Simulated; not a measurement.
# NaI: spectra, masses and deformation potentials, part 2 of 2

What do the bands imply for light and for carriers? Levels are solved on a fine mesh after the ground state. Runs: cell and atoms relaxed (PAW); reference run (PAW); unstrained (PAW); all lengths changed by -0.5 % (PAW); all lengths changed by +0.5 % (PAW); z strained by -0.5 %, x and y held (PAW); z strained by +0.5 %, x and y held (PAW); equal xy, yz and zx engineering shears of -0.5 % (PAW); equal xy, yz and zx engineering shears of +0.5 % (PAW); atom 1 moved by (0.010, 0.010, 0.010) Å (PAW); atom 1 moved by (-0.010, -0.010, -0.010) Å (PAW).

DFT PBEsol. The steps go on from the part before.

### 4 Reference run, band extrema, PAW

input.yaml reads:

```yaml
crystal:
  lattice:
    - [0.0, 3.20025041403, 3.20025041403]
    - [3.20025041403, 0.0, 3.20025041403]
    - [3.20025041403, 3.20025041403, 0.0]
  atoms:
    - { symbol: Na, position: [0.0, 0.0, 0.0] }
    - { symbol: I, position: [0.5, 0.5, 0.5] }
kpoints:
  mp_grid: { grid: [8, 8, 8] }
scf:
  occupations: { method: fixed }
hamiltonian:
  xc: pbesol
  pseudopotentials: { kind: paw }
output:
  eigenstates:
    kpoints:
      - [0.0, 0.0, 0.0]
      - [0.0, 0.002546678, 0.002546678]
      - [0.0, 0.005093357, 0.005093357]
      - [0.0, 0.010186713, 0.010186713]
      - [0.002546678, 0.0, 0.002546678]
      - [0.005093357, 0.0, 0.005093357]
      - [0.010186713, 0.0, 0.010186713]
      - [0.002546678, 0.002546678, 0.0]
      - [0.005093357, 0.005093357, 0.0]
      - [0.010186713, 0.010186713, 0.0]
      - [0.001800774, 0.001800774, 0.003601547]
      - [0.003601547, 0.003601547, 0.007203094]
      - [0.007203094, 0.007203094, 0.014406188]
      - [0.002940651, 0.002940651, 0.002940651]
      - [0.005881302, 0.005881302, 0.005881302]
      - [0.011762604, 0.011762604, 0.011762604]
      - [-0.001039677, -0.001039677, 0.002079354]
      - [-0.002079354, -0.002079354, 0.004158708]
      - [-0.004158708, -0.004158708, 0.008317417]
      - [0.0, 0.0, 0.0]
      - [0.0, 0.002546678, 0.002546678]
      - [0.0, 0.005093357, 0.005093357]
      - [0.0, 0.010186713, 0.010186713]
      - [0.002546678, 0.0, 0.002546678]
      - [0.005093357, 0.0, 0.005093357]
      - [0.010186713, 0.0, 0.010186713]
      - [0.002546678, 0.002546678, 0.0]
      - [0.005093357, 0.005093357, 0.0]
      - [0.010186713, 0.010186713, 0.0]
      - [0.001800774, 0.001800774, 0.003601547]
      - [0.003601547, 0.003601547, 0.007203094]
      - [0.007203094, 0.007203094, 0.014406188]
      - [0.002940651, 0.002940651, 0.002940651]
      - [0.005881302, 0.005881302, 0.005881302]
      - [0.011762604, 0.011762604, 0.011762604]
      - [-0.001039677, -0.001039677, 0.002079354]
      - [-0.002079354, -0.002079354, 0.004158708]
      - [-0.004158708, -0.004158708, 0.008317417]
    de_dk: true
    e_range: [-3, 6.597569830988]
checkpoint:
  read: ck
  post_process_only: true
```

Run with:

```bash
$ dft run input.yaml --threads 1 --pin off --max-ram 3072MiB --backend cpu --events-out ev --progress --plain --runs-dir out
```

The program printed (excerpt; [...] marks lines left out):

```text
basis.xc_grid: this run sums the functional at the earlier run's level, 2; the deck as this run reads it gives 1
[...]
Pseudopotentials: kind: paw
Pseudopotential: Na, paw, valence charge 9, recommended cutoff 420 eV (normal), Na.paw
Pseudopotential: I, paw, valence charge 17, recommended cutoff 420 eV (normal), I.paw
Functional definition: PBEsol
[...]
Crystal: 2 atoms, lattice volume = 65.551 Å³
[...]
Free energy (F): -8910.681752 eV
[...]
E sigma→0 (E₀):  -8910.681752 eV
Fermi energy:    3.254555 eV
[...]
--- Band table (eV; the first three rows and the last of 29) ---
  k-point 0: bands = ["-46.8772", "-39.8124", "-39.8124", "-39.8084", "-39.8084", "-39.8084", "-18.9573", "-18.9573", "-18.9573", "-7.8952", "3.2546", "3.2546", "3.2546", "6.8521", "11.1313", "11.1313", "11.1313"]
[...]
```

It took 3.1 s on 1 thread of Arm Neoverse V1, shared host; peak memory 0.27 GiB.

Band extrema and masses (electron masses, negative for holes; branches count from the edge):

```csv
side,k,valleys,level (eV),direction,branch,mass
conduction,Γ,1,3.598,100,1,0.257
conduction,Γ,1,3.598,010,1,0.257
conduction,Γ,1,3.598,001,1,0.257
conduction,Γ,1,3.598,110,1,0.257
conduction,Γ,1,3.598,111,1,0.257
valence,Γ,1,0.000,100,1,-1.523
valence,Γ,1,0.000,100,2,-1.523
valence,Γ,1,0.000,100,3,-0.356
valence,Γ,1,0.000,010,1,-1.523
valence,Γ,1,0.000,010,2,-1.523
valence,Γ,1,0.000,010,3,-0.356
valence,Γ,1,0.000,001,1,-1.523
valence,Γ,1,0.000,001,2,-1.523
valence,Γ,1,0.000,001,3,-0.356
valence,Γ,1,0.000,110,1,-7.937
valence,Γ,1,0.000,110,2,-1.523
valence,Γ,1,0.000,110,3,-0.300
valence,Γ,1,0.000,111,1,-3.301
valence,Γ,1,0.000,111,2,-3.301
valence,Γ,1,0.000,111,3,-0.285
```

### 5 Unstrained, PAW

input.yaml reads:

```yaml
crystal:
  lattice:
    - [0.0, 3.20025041403, 3.20025041403]
    - [3.20025041403, 0.0, 3.20025041403]
    - [3.20025041403, 3.20025041403, 0.0]
  atoms:
    - { symbol: Na, position: [0.0, 0.0, 0.0] }
    - { symbol: I, position: [0.5, 0.5, 0.5] }
kpoints:
  mp_grid: { grid: [8, 8, 8] }
scf:
  occupations: { method: fixed }
  convergence: { dr2_threshold: 1.0e-10 }
hamiltonian:
  xc: pbesol
  pseudopotentials: { kind: paw }
output:
  forces: true
  stress: true
  eigenstates:
    kpoints:
      - [0.0, 0.0, 0.0]
      - [-0.5, 0.0, -0.5]
      - [0.0, -0.5, -0.5]
      - [-0.5, -0.5, 0.0]
      - [-0.5, 0.0, 0.0]
      - [0.0, -0.5, 0.0]
      - [0.0, 0.0, -0.5]
      - [-0.5, -0.5, -0.5]
  eigenvalues: true
```

Run with:

```bash
$ dft run input.yaml --threads 1 --pin off --max-ram 3072MiB --backend cpu --events-out ev --progress --plain --runs-dir out
```

The program printed (excerpt; [...] marks lines left out):

```text
[...]
[... 4 set-up lines as earlier in the session ...]
[...]
Crystal: 2 atoms, lattice volume = 65.551 Å³
Basis set: ecut = 420 eV, 1243 PW (Γ), exchange–correlation on 64×64×64 points (8 copies of the dense FFT grid, shifted against one another)
[...]
--- Stress (GPa, compression-positive) ---
        0.021314       0.000000      -0.000000
       -0.000000       0.021314      -0.000000
       -0.000000      -0.000000       0.021314
  P = ⅓ Tr σ = 0.0213 GPa (0.213 kbar)
--- Band table (eV; the first three rows and the last of 29) ---
  k-point 0: bands = ["-46.8772", "-39.8124", "-39.8124", "-39.8084", "-39.8084", "-39.8084", "-18.9573", "-18.9573", "-18.9573", "-7.8952", "3.2546", "3.2546", "3.2546", "6.8521", "11.1313", "11.1313", "11.1313"]
[...]
```

Run time: 3.2 s. Hardware: 1 thread of Arm Neoverse V1, shared host; peak memory 0.32 GiB.

Gap on the 8×8×8 mesh: 3.5976 eV.

### 6 All lengths changed by -0.5 %, PAW

Edit input.yaml of step 5 so:

```diff
@@ -2,5 +2,5 @@
   lattice:
-    - [0.0, 3.20025041403, 3.20025041403]
-    - [3.20025041403, 0.0, 3.20025041403]
-    - [3.20025041403, 3.20025041403, 0.0]
+    - [0.0, 3.18424916196, 3.18424916196]
+    - [3.18424916196, 0.0, 3.18424916196]
+    - [3.18424916196, 3.18424916196, 0.0]
   atoms:
```

Run with:

```bash
$ dft run input.yaml --threads 1 --pin off --max-ram 3072MiB --backend cpu --events-out ev --progress --plain --runs-dir out
```

The program printed (excerpt; [...] marks lines left out):

```text
[...]
[... 4 set-up lines as earlier in the session ...]
[...]
Crystal: 2 atoms, lattice volume = 64.573 Å³
Basis set: ecut = 420 eV, 1243 PW (Γ), exchange–correlation on 64×64×64 points (8 copies of the dense FFT grid, shifted against one another)
[...]
--- Stress (GPa, compression-positive) ---
        0.288814      -0.000000       0.000000
        0.000000       0.288814      -0.000000
        0.000000       0.000000       0.288814
  P = ⅓ Tr σ = 0.2888 GPa (2.888 kbar)
--- Band table (eV; the first three rows and the last of 29) ---
  k-point 0: bands = ["-46.7181", "-39.6864", "-39.6864", "-39.6822", "-39.6822", "-39.6822", "-18.7990", "-18.7990", "-18.7990", "-7.7928", "3.3990", "3.3990", "3.3990", "7.0375", "11.2747", "11.2747", "11.2747"]
[...]
```

It took 3 s on 1 thread of Arm Neoverse V1, shared host; peak memory 0.31 GiB.

Gap on the 8×8×8 mesh: 3.6385 eV.

### 7 All lengths changed by +0.5 %, PAW

Edit input.yaml of step 6 so:

```diff
@@ -2,5 +2,5 @@
   lattice:
-    - [0.0, 3.18424916196, 3.18424916196]
-    - [3.18424916196, 0.0, 3.18424916196]
-    - [3.18424916196, 3.18424916196, 0.0]
+    - [0.0, 3.2162516661, 3.2162516661]
+    - [3.2162516661, 0.0, 3.2162516661]
+    - [3.2162516661, 3.2162516661, 0.0]
   atoms:
```

Run with:

```bash
$ dft run input.yaml --threads 1 --pin off --max-ram 3072MiB --backend cpu --events-out ev --progress --plain --runs-dir out
```

The program printed (excerpt; [...] marks lines left out):

```text
[...]
[... 4 set-up lines as earlier in the session ...]
[...]
Crystal: 2 atoms, lattice volume = 66.540 Å³
Basis set: ecut = 420 eV, 1291 PW (Γ), exchange–correlation on 64×64×64 points (8 copies of the dense FFT grid, shifted against one another)
[...]
--- Stress (GPa, compression-positive) ---
       -0.226244      -0.000000       0.000000
        0.000000      -0.226244      -0.000000
        0.000000       0.000000      -0.226244
  P = ⅓ Tr σ = -0.2262 GPa (-2.262 kbar)
--- Band table (eV; the first three rows and the last of 29) ---
  k-point 0: bands = ["-47.0341", "-39.9356", "-39.9356", "-39.9317", "-39.9317", "-39.9317", "-19.1133", "-19.1133", "-19.1133", "-7.9957", "3.1135", "3.1135", "3.1135", "6.6716", "10.9907", "10.9907", "10.9907"]
[...]
```

Wall time 3 s (1 thread of Arm Neoverse V1, shared host); peak memory 0.31 GiB.

Gap on the 8×8×8 mesh: 3.5580 eV.

### 8 Z strained by -0.5 %, x and y held, PAW

Edit input.yaml of step 7 so:

```diff
@@ -2,5 +2,5 @@
   lattice:
-    - [0.0, 3.2162516661, 3.2162516661]
-    - [3.2162516661, 0.0, 3.2162516661]
-    - [3.2162516661, 3.2162516661, 0.0]
+    - [0.0, 3.20025041403, 3.18424916196]
+    - [3.20025041403, 0.0, 3.18424916196]
+    - [3.20025041403, 3.20025041403, 0.0]
   atoms:
```

Run with:

```bash
$ dft run input.yaml --threads 1 --pin off --max-ram 3072MiB --backend cpu --events-out ev --progress --plain --runs-dir out
```

The program printed (excerpt; [...] marks lines left out):

```text
[...]
[... 4 set-up lines as earlier in the session ...]
[...]
Crystal: 2 atoms, lattice volume = 65.224 Å³
Basis set: ecut = 420 eV, 1243 PW (Γ), exchange–correlation on 64×64×64 points (8 copies of the dense FFT grid, shifted against one another)
[...]
--- Stress (GPa, compression-positive) ---
        0.060040       0.000000       0.000000
        0.000000       0.060040       0.000000
        0.000000       0.000000       0.208345
  P = ⅓ Tr σ = 0.1095 GPa (1.095 kbar)
--- Band table (eV; the first three rows and the last of 59) ---
  k-point 0: bands = ["-46.8243", "-39.7710", "-39.7704", "-39.7667", "-39.7667", "-39.7664", "-18.9047", "-18.9047", "-18.9046", "-7.8613", "3.2982", "3.3044", "3.3044", "6.9135", "11.1677", "11.1677", "11.2016"]
[...]
```

Wall time 5.2 s (1 thread of Arm Neoverse V1, shared host); peak memory 0.34 GiB.

Gap on the 8×8×8 mesh: 3.6091 eV.

### 9 Z strained by +0.5 %, x and y held, PAW

Edit input.yaml of step 8 so:

```diff
@@ -2,4 +2,4 @@
   lattice:
-    - [0.0, 3.20025041403, 3.18424916196]
-    - [3.20025041403, 0.0, 3.18424916196]
+    - [0.0, 3.20025041403, 3.2162516661]
+    - [3.20025041403, 0.0, 3.2162516661]
     - [3.20025041403, 3.20025041403, 0.0]
```

Run with:

```bash
$ dft run input.yaml --threads 1 --pin off --max-ram 3072MiB --backend cpu --events-out ev --progress --plain --runs-dir out
```

The program printed (excerpt; [...] marks lines left out):

```text
[...]
[... 4 set-up lines as earlier in the session ...]
[...]
Crystal: 2 atoms, lattice volume = 65.879 Å³
Basis set: ecut = 420 eV, 1259 PW (Γ), exchange–correlation on 64×64×64 points (8 copies of the dense FFT grid, shifted against one another)
[...]
--- Stress (GPa, compression-positive) ---
       -0.016417       0.000000      -0.000000
        0.000000      -0.016417      -0.000000
       -0.000000      -0.000000      -0.153601
  P = ⅓ Tr σ = -0.0621 GPa (-0.621 kbar)
--- Band table (eV; the first three rows and the last of 59) ---
  k-point 0: bands = ["-46.9296", "-39.8540", "-39.8535", "-39.8500", "-39.8497", "-39.8497", "-19.0095", "-19.0094", "-19.0094", "-7.9289", "3.2052", "3.2052", "3.2112", "6.7915", "11.0620", "11.0955", "11.0955"]
[...]
```

Run time: 5.3 s. Hardware: 1 thread of Arm Neoverse V1, shared host; peak memory 0.34 GiB.

Gap on the 8×8×8 mesh: 3.5803 eV.

### 10 Equal xy, yz and zx engineering shears of -0.5 %, PAW

Edit input.yaml of step 9 so:

```diff
@@ -2,5 +2,5 @@
   lattice:
-    - [0.0, 3.20025041403, 3.2162516661]
-    - [3.20025041403, 0.0, 3.2162516661]
-    - [3.20025041403, 3.20025041403, 0.0]
+    - [-0.01600125207, 3.19224978799, 3.19224978799]
+    - [3.19224978799, -0.01600125207, 3.19224978799]
+    - [3.19224978799, 3.19224978799, -0.01600125207]
   atoms:
@@ -29,2 +29,4 @@
       - [-0.5, -0.5, -0.5]
-  eigenvalues: true
+relax:
+  f_tol: 0.002
+  max_steps: 30
```

Run with:

```bash
$ dft run input.yaml --threads 1 --pin off --max-ram 3072MiB --backend cpu --events-out ev --progress --plain --runs-dir out
```

The program printed (excerpt; [...] marks lines left out):

```text
[...]
[... 4 set-up lines as earlier in the session ...]
[...]
Crystal: 2 atoms, lattice volume = 65.550 Å³
Basis set: ecut = 420 eV, 1243 PW (Γ), exchange–correlation on 64×64×64 points (8 copies of the dense FFT grid, shifted against one another)
[...]
  k-point 0: bands = ["-46.8771", "-39.8122", "-39.8122", "-39.8085", "-39.8085", "-39.8074", "-18.9576", "-18.9570", "-18.9570", "-7.8950", "3.2435", "3.2435", "3.2775", "6.8521", "11.1019", "11.1019", "11.1917"]
[...]
--- Relaxed structure (1 steps of the walk, 1 accepted, 0 SCFs on fresh bases) ---
  F+E_penalty+E_count = -8910.68164785 eV   max|allowed force component| = 1.269e-29 eV/Å
  atoms:
    - { symbol: Na, position: [0.0, 0.0, 0.0] }
    - { symbol: I, position: [0.5, 0.5, 0.5] }
```

It took 6.1 s on 1 thread of Arm Neoverse V1, shared host; peak memory 0.36 GiB.

Gap on the 8×8×8 mesh: 3.5746 eV.

### 11 Equal xy, yz and zx engineering shears of +0.5 %, PAW

Edit input.yaml of step 10 so:

```diff
@@ -2,5 +2,5 @@
   lattice:
-    - [-0.01600125207, 3.19224978799, 3.19224978799]
-    - [3.19224978799, -0.01600125207, 3.19224978799]
-    - [3.19224978799, 3.19224978799, -0.01600125207]
+    - [0.01600125207, 3.20825104006, 3.20825104006]
+    - [3.20825104006, 0.01600125207, 3.20825104006]
+    - [3.20825104006, 3.20825104006, 0.01600125207]
   atoms:
```

Run with:

```bash
$ dft run input.yaml --threads 1 --pin off --max-ram 3072MiB --backend cpu --events-out ev --progress --plain --runs-dir out
```

The program printed (excerpt; [...] marks lines left out):

```text
[...]
[... 4 set-up lines as earlier in the session ...]
[...]
Crystal: 2 atoms, lattice volume = 65.550 Å³
Basis set: ecut = 420 eV, 1255 PW (Γ), exchange–correlation on 64×64×64 points (8 copies of the dense FFT grid, shifted against one another)
[...]
  k-point 0: bands = ["-46.8771", "-39.8122", "-39.8122", "-39.8089", "-39.8077", "-39.8077", "-18.9574", "-18.9574", "-18.9568", "-7.8950", "3.2318", "3.2664", "3.2664", "6.8521", "11.0731", "11.1613", "11.1613"]
[...]
--- Relaxed structure (1 steps of the walk, 1 accepted, 0 SCFs on fresh bases) ---
  F+E_penalty+E_count = -8910.68164661 eV   max|allowed force component| = 2.840e-29 eV/Å
  atoms:
    - { symbol: Na, position: [0.0, 0.0, 0.0] }
    - { symbol: I, position: [0.4999999999999999, 0.4999999999999999, 0.5000000000000001] }
```

Wall time 6.1 s (1 thread of Arm Neoverse V1, shared host); peak memory 0.36 GiB.

Gap on the 8×8×8 mesh: 3.5857 eV.

### 12 Atom 1 moved by (0.010, 0.010, 0.010) Å, PAW

input.yaml reads:

```yaml
crystal:
  lattice:
    - [0.0, 3.20025041403, 3.20025041403]
    - [3.20025041403, 0.0, 3.20025041403]
    - [3.20025041403, 3.20025041403, 0.0]
  atoms:
    - { symbol: Na, position: [0.001562377737, 0.001562377737, 0.001562377737] }
    - { symbol: I, position: [0.5, 0.5, 0.5] }
kpoints:
  mp_grid: { grid: [8, 8, 8] }
scf:
  occupations: { method: fixed }
  convergence: { dr2_threshold: 1.0e-10 }
hamiltonian:
  xc: pbesol
  pseudopotentials: { kind: paw }
output:
  forces: true
  stress: true
  eigenstates:
    kpoints:
      - [0.0, 0.0, 0.0]
      - [-0.5, 0.0, -0.5]
      - [0.0, -0.5, -0.5]
      - [-0.5, -0.5, 0.0]
      - [-0.5, 0.0, 0.0]
      - [0.0, -0.5, 0.0]
      - [0.0, 0.0, -0.5]
      - [-0.5, -0.5, -0.5]
  eigenvalues: true
```

Run with:

```bash
$ dft run input.yaml --threads 1 --pin off --max-ram 3072MiB --backend cpu --events-out ev --progress --plain --runs-dir out
```

The program printed (excerpt; [...] marks lines left out):

```text
[...]
[... 4 set-up lines as earlier in the session ...]
[...]
Crystal: 2 atoms, lattice volume = 65.551 Å³
Basis set: ecut = 420 eV, 1243 PW (Γ), exchange–correlation on 64×64×64 points (8 copies of the dense FFT grid, shifted against one another)
[...]
--- Stress (GPa, compression-positive) ---
        0.023025      -0.000438      -0.000438
       -0.000438       0.023025      -0.000438
       -0.000438      -0.000438       0.023025
  P = ⅓ Tr σ = 0.0230 GPa (0.230 kbar)
--- Band table (eV; the first three rows and the last of 65) ---
  k-point 0: bands = ["-46.8771", "-39.8125", "-39.8125", "-39.8085", "-39.8085", "-39.8084", "-18.9572", "-18.9572", "-18.9572", "-7.8953", "3.2544", "3.2544", "3.2546", "6.8521", "11.1313", "11.1313", "11.1315"]
[...]
```

It took 10 s on 1 thread of Arm Neoverse V1, shared host; peak memory 0.36 GiB.

Gap on the 8×8×8 mesh: 3.5976 eV.

### 13 Atom 1 moved by (-0.010, -0.010, -0.010) Å, PAW

Edit input.yaml of step 12 so:

```diff
@@ -6,3 +6,3 @@
   atoms:
-    - { symbol: Na, position: [0.001562377737, 0.001562377737, 0.001562377737] }
+    - { symbol: Na, position: [-0.001562377737, -0.001562377737, -0.001562377737] }
     - { symbol: I, position: [0.5, 0.5, 0.5] }
```

Run with:

```bash
$ dft run input.yaml --threads 1 --pin off --max-ram 3072MiB --backend cpu --events-out ev --progress --plain --runs-dir out
```

The program printed (excerpt; [...] marks lines left out):

```text
[...]
[... 4 set-up lines as earlier in the session ...]
[...]
Crystal: 2 atoms, lattice volume = 65.551 Å³
Basis set: ecut = 420 eV, 1243 PW (Γ), exchange–correlation on 64×64×64 points (8 copies of the dense FFT grid, shifted against one another)
[...]
--- Stress (GPa, compression-positive) ---
        0.023026      -0.000438      -0.000438
       -0.000438       0.023026      -0.000438
       -0.000438      -0.000438       0.023026
  P = ⅓ Tr σ = 0.0230 GPa (0.230 kbar)
--- Band table (eV; the first three rows and the last of 65) ---
  k-point 0: bands = ["-46.8771", "-39.8125", "-39.8125", "-39.8085", "-39.8085", "-39.8084", "-18.9572", "-18.9572", "-18.9572", "-7.8953", "3.2544", "3.2544", "3.2546", "6.8521", "11.1313", "11.1313", "11.1315"]
[...]
```

It took 11 s on 1 thread of Arm Neoverse V1, shared host; peak memory 0.36 GiB.

Gap on the 8×8×8 mesh: 3.5976 eV.

### 14 Side by side

| run | mesh | gap (eV) | direct gap (eV) | ε∞ (xx) |
| --- | --- | --- | --- | --- |
| reference run, PAW | 10×10×10 | 3.598 | 3.598 | 3.92 |

Deformation potentials: slopes of each set's centre against the top valence set, and in brackets the rate at which a degenerate set splits.

```csv
point,side,bands,level (eV),d/d ln V (eV),d/d εzz (eV),d/d shear (eV),d/d move (eV/Å)
Γ,valence,3,0.00,0.00,0.00 (1.23),0.00 (6.86),0.00 (0.01)
Γ,conduction,1,3.60,-2.68,-2.68,0.00,0.00
X,valence,2,-0.80,1.43,0.58 (4.15),0.00 (6.54),0.00 (0.00)
X,conduction,1,4.47,-0.59,-1.03,0.00,0.00
X,valence,2,-0.80,1.43,3.12,0.00 (6.54),0.00 (0.00)
X,conduction,1,4.47,-0.59,0.29,0.00,0.00
L,valence,2,-0.31,0.66,0.66 (1.84),-1.28 (3.74),0.00 (0.01)
L,conduction,1,4.96,-0.19,-0.19,-1.35,0.00
L,valence,2,-0.31,0.66,0.66 (1.84),3.84,0.00
L,conduction,1,4.96,-0.19,-0.19,4.04,0.00
```

### 15 What came out

The summary covers parts 1 to 2.

| quantity | value |
| --- | --- |
| gap (PAW) | 3.60 eV |
| least direct gap | 3.60 eV |
| ε∞ (xx, yy, zz) | 3.92, 3.92, 3.92 |
| strongest local maximum of Im εxx | 6.0 eV |
| peak of the loss function along x | 13.1 eV |
| volume deformation potential of the gap to Γ | -2.68 eV |

What this shows: The gap is 3.60 eV, direct. It is a Kohn-Sham gap, and the spectra are not shifted. The spectra hold no excitons and no local fields. The gap to Γ narrows as the cell expands, by 27 meV for each per cent of volume. Cautions: frozen-core PAW files fitted under PBE, their cores solved anew for the functional of the run; no spin-orbit coupling on heavy atoms; semilocal gaps are low, and what follows the gap (onsets, screening, light masses) shifts with it.
